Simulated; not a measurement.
# MgV3CrS8: from the listed structure to its properties, part 4 of 4

Aim: for MgV3CrS8, relax cell and atoms, see whether it has a gap, which orbitals make up the states near it and how charge is shared and compare with the cell as listed.

DFT PBE, scalar-relativistic, plane waves, PAW. The steps go on from the part before.

### 5 The cell as listed, for comparison

The input, input.yaml:

```yaml
crystal:
  lattice:
    - [6.031473936, -3.4788448986, 0.0]
    - [6.031473936, 3.4788448986, 0.0]
    - [-4.0266298859, 0.0, 5.8199332922]
  atoms:
    - { symbol: Mg, position: [0.129137, 0.129137, 0.886102] }
    - { symbol: V, position: [0.5167385, 0.5167385, 0.489642], spin: 1.37 }
    - { symbol: V, position: [0.517072, 0.956355, 0.489377], spin: 1.36 }
    - { symbol: V, position: [0.956355, 0.517072, 0.489377], spin: 1.36 }
    - { symbol: Cr, position: [0.505059, 0.505059, 0.013595], spin: 2.85 }
    - { symbol: S, position: [0.74786, 0.74786, 0.252947] }
    - { symbol: S, position: [0.263127, 0.707494, 0.732506] }
    - { symbol: S, position: [0.266046, 0.266046, 0.297407] }
    - { symbol: S, position: [0.707494, 0.263127, 0.732506] }
    - { symbol: S, position: [0.751442, 0.751442, 0.753084] }
    - { symbol: S, position: [0.258799, 0.747394, 0.2528] }
    - { symbol: S, position: [0.2628645, 0.2628645, 0.732676] }
    - { symbol: S, position: [0.747394, 0.258799, 0.2528] }
basis:
  ecutwfc: 420
kpoints:
  mp_grid: { grid: [6, 6, 6] }
hamiltonian:
  xc: pbe
scf:
  occupations: { method: gaussian, width: 0.1 }
output:
  forces: true
  stress: true
  eigenvalues: true
  populations: true
magnetization:
  spin_polarized: true
```

Started as:

```sh
> dft run input.yaml --threads 4 --pin off --max-ram 9216MiB --backend cpu --events-out ev --progress --plain --runs-dir out
```

What it wrote:

```text
[... 62 lines left out ...]
SCF 1 converged in 24 iterations: F = -21267.168354 eV  dr2 = 9.38e-8
SCF converged after 24 iterations
Magnetization: 6.9908 μB (58.9954 up, 52.0046 down)
Absolute magnetization: 8.5024 μB (∫|ρ↑−ρ↓|, with the PAW one-centre terms)
Spin contamination: 0.2373 ħ² per cell (⟨S²⟩ above its minimum at these occupations)
Per-site moments (μB) at R_I (Å): [(0.0062991640856141975, 0.9874310214002213), (1.2504119814204278, 0.9596132168419554), (1.2411392121218383, 0.9590314903545433), (1.24113921212184, 0.9590314903545433), (2.5878447596970777, 0.9935290391786843), (-0.06893022881994439, 0.9593806237856272), (-0.0670889351999126, 0.9918883819216912), (-0.04941433916892543, 0.9874310214002213), (-0.06708893519991271, 0.9918883819216912), (-0.039546457631753115, 0.9649893800655759), (-0.06922209748310938, 0.9590314903545433), (-0.06704582000060334, 0.991237142104498), (-0.06922209748310962, 0.9590314903545433)]
Free energy (F): -21267.168354 eV
Harris-Foulkes:  -21267.168354 eV  (|F-HF|=8.62e-8)
Internal energy: -21267.136491 eV  (E = F + TS)
E sigma→0 (E₀):  -21267.152423 eV
Entropy (-TS):   -0.031863 eV (-2.451 meV/atom)
Fermi energy:    7.871900 eV
--- Per-component energies (eV) ---
  E_band       = -1371.351589
  E_kinetic    = 2276.535750
  E_local      = -9959.530884  (includes V_loc(G=0)·N_el)
  E_nonlocal   = 265.995881
  E_hartree    = 4176.714805
  E_xc         = -1335.786190
  E_vxc        = -1409.470593  (∫ρ·V_xc dr)
  E_paw        = -9628.100512  (= ΣΔE_a)
  E_vpaw       = -898.308708  (= ΣTr[D̂ρ^β])
  E_aug_tail   = 0.001172  (compensation charges beyond the density's cutoff)
  E_ewald      = -7062.966513
  E_smearing   = -0.031863  (= −TS)
  E_closure    = -0.000000  (closes the sum)
  Σ components = -21267.168354   (vs F -21267.168354, Δ=0.00e0)
--- Forces (eV/Å), atoms counted from 1 ---
  atom   1  Mg    -0.00707190    -0.00000000     0.06604913
  atom   2  V      0.02574994     0.00000000     0.03904584
  atom   3  V     -0.00938609     0.00691342     0.02674152
  atom   4  V     -0.00938609    -0.00691342     0.02674152
  atom   5  Cr     0.00094945     0.00000000    -0.09233736
  atom   6  S     -0.04336555     0.00000000     0.02904554
  atom   7  S      0.02063051     0.05953319     0.01534517
  atom   8  S     -0.00629394     0.00000000     0.01111697
  atom   9  S      0.02063051    -0.05953319     0.01534517
  atom  10  S     -0.00210459    -0.00000000    -0.18359913
  atom  11  S      0.01771064    -0.01556500     0.02147330
  atom  12  S     -0.02585901     0.00000000     0.00357331
  atom  13  S      0.01771064     0.01556500     0.02147330
  max |Σ_I F_I| component: 8.55e-5 eV/Å
--- Stress (GPa, compression-positive) ---
       -0.286110       0.000000      -0.008934
        0.000000      -0.169869      -0.000000
       -0.008931      -0.000000      -0.592858
  P = ⅓ Tr σ = -0.3496 GPa (-3.496 kbar)
--- Band table (eV; the first three rows and the last of 136) ---
  k-point 0 ↑: bands = ["-67.2717", "-65.0468", "-57.4596", "-57.4517", "-57.4447", "-36.4087", "-36.3887", "-36.3883", "-34.0326", "-34.0324", "-34.0217", "-31.3512", "-31.3271", "-31.3226", "-31.2759", "-31.2744", "-31.2668", "-31.2597", "-31.2462", "-31.2435", "-6.1812", "-4.7058", "-4.6523", "-4.4919", "-4.4848", "-4.2507", "-4.2503", "-4.1710", "1.7352", "2.0799", "2.1823", "2.1843", "2.9251", "3.2248", "3.2251", "4.3077", "4.3100", "4.7973", "4.8038", "4.8517", "4.8534", "5.1040", "5.1153", "5.2778", "5.3598", "5.3666", "5.8603", "5.8647", "5.9488", "6.3398", "6.3409", "6.6093", "6.9941", "7.0649", "7.0728", "7.1203", "7.2745", "7.2802", "7.7522", "7.7645", "8.1627", "8.2609", "8.6501", "8.6580", "10.1416", "10.1470", "10.4590", "10.4633", "10.6460", "10.7425", "10.7504", "10.7561"]
  k-point 1 ↑: bands = ["-67.2717", "-65.0468", "-57.4596", "-57.4517", "-57.4447", "-36.4087", "-36.3887", "-36.3883", "-34.0326", "-34.0324", "-34.0217", "-31.3512", "-31.3271", "-31.3226", "-31.2759", "-31.2744", "-31.2668", "-31.2597", "-31.2462", "-31.2435", "-6.1125", "-4.8022", "-4.6693", "-4.4999", "-4.4931", "-4.2461", "-4.2461", "-4.1847", "1.8520", "2.2823", "2.2845", "2.3194", "2.9747", "3.2415", "3.2419", "4.2514", "4.2532", "4.7001", "4.7577", "4.7637", "4.8138", "5.0313", "5.0873", "5.0956", "5.2578", "5.2648", "5.7687", "5.7746", "6.0175", "6.4898", "6.5085", "6.5087", "6.7209", "7.0423", "7.0498", "7.2288", "7.2344", "7.2417", "7.8370", "7.8486", "8.2182", "8.2728", "8.6732", "8.6810", "9.8566", "9.8636", "10.4333", "10.4381", "10.5346", "10.5643", "10.6798", "10.6857"]
  k-point 2 ↑: bands = ["-67.2717", "-65.0468", "-57.4596", "-57.4517", "-57.4447", "-36.4087", "-36.3887", "-36.3883", "-34.0326", "-34.0324", "-34.0217", "-31.3512", "-31.3271", "-31.3226", "-31.2759", "-31.2744", "-31.2668", "-31.2597", "-31.2462", "-31.2435", "-5.9283", "-5.0755", "-4.6656", "-4.5150", "-4.5086", "-4.2384", "-4.2380", "-4.2108", "2.1554", "2.5376", "2.5400", "2.9177", "3.0508", "3.2655", "3.2657", "4.0958", "4.0961", "4.3628", "4.5801", "4.5822", "4.5971", "4.7447", "4.9020", "4.9114", "5.2625", "5.2682", "5.6923", "5.8259", "5.8345", "6.1468", "6.6542", "6.6581", "6.7493", "6.9956", "7.0004", "7.1559", "7.1595", "7.3509", "8.0039", "8.0141", "8.3009", "8.3110", "8.7139", "8.7211", "9.4291", "9.4375", "10.2756", "10.3152", "10.3519", "10.3561", "10.5285", "10.5329"]
  k-point 67 ↓: bands = ["-67.2681", "-62.1837", "-56.0623", "-56.0548", "-56.0388", "-34.0286", "-34.0284", "-34.0169", "-33.6253", "-33.5587", "-33.5576", "-30.0038", "-29.9892", "-29.9594", "-29.9506", "-29.8753", "-29.8715", "-29.8333", "-29.8147", "-29.8028", "-5.7450", "-5.2836", "-4.6979", "-4.6210", "-4.5723", "-4.3881", "-4.3088", "-4.2289", "2.6350", "2.9140", "3.0334", "3.2583", "3.3776", "3.4275", "3.8623", "4.2395", "4.2927", "4.3807", "4.6470", "4.6989", "4.8056", "4.9352", "5.0557", "5.1712", "5.2690", "5.3876", "5.4727", "6.1316", "6.2340", "6.2681", "6.8504", "6.9167", "8.3583", "8.4065", "8.4608", "8.8953", "9.0087", "9.0693", "9.6025", "9.6777", "9.7511", "9.8937", "10.0785", "10.0853", "10.1395", "10.2647", "10.7714", "10.8481", "10.8789", "10.8816", "11.2985", "11.4267"]
--- Löwdin populations: 13 sites ---
  site symbol       q [e]    m [muB]
     0     Mg      8.5690     0.0118
     1      V     12.2152     1.5913
     2      V     12.2150     1.5800
     3      V     12.2150     1.5800
     4     Cr     13.3142     2.9269
     5      S      6.3236    -0.1152
     6      S      6.5988    -0.1059
     7      S      6.6291    -0.0819
     8      S      6.5988    -0.1059
     9      S      6.3094    -0.0782
    10      S      6.3245    -0.1158
    11      S      6.6003    -0.1056
    12      S      6.3245    -0.1158
  spilling = 0.006870 (of n_electrons = 111.000000)
```

Run time: 2.8 min. Hardware: 4 threads of Arm Neoverse V2, shared host; peak memory 2.5 GiB.

By site:

```
atom  moment in the atom's sphere (μB)  Löwdin electrons
 Mg1                              0.01              8.57
  V2                              1.25             12.22
  V3                              1.24             12.22
  V4                              1.24             12.22
 Cr5                              2.59             13.31
  S6                             -0.07              6.32
  S7                             -0.07              6.60
  S8                             -0.05              6.63
  S9                             -0.07              6.60
 S10                             -0.04              6.31
 S11                             -0.07              6.32
 S12                             -0.07              6.60
 S13                             -0.07              6.32
```

The Löwdin counts miss 0.76 of the 111 electrons, which the atomic orbitals do not span, so they are no charges.

### 6 Summary of results

This closing draws on all 4 parts.

```
                                                               quantity                                                                        value
                                            relaxed cell (conventional)  a = 6.957 Å, b = 6.957 Å, c = 17.438 Å, α = 90.00°, β = 90.00°, γ = 120.00°
                                                   space group (0.01 Å)                                                                R3m (No. 160)
                                                                 volume                                                                18.74 Å³/atom
formation energy (elements from runs with the same settings, not shown)                                                                -0.92 eV/atom
                                                           total moment                                                                 6.99 μB/cell
                                                                    gap                                                                 none (metal)
                                              states at the Fermi level                                                         7.19 per eV per cell
                                                            listed cell              0.3 meV/atom above the relaxed cell, -0.3 GPa, gap none (metal)
```

Relaxation left the volume within 0.5 % of the start. Bands cross the Fermi level: a metal at this level of theory. Of the projected weight within 0.25 eV of the Fermi level, the largest part is V 3d (72 %). The listed cell costs 0.3 meV/atom and carries a pressure of -0.3 GPa at this level.
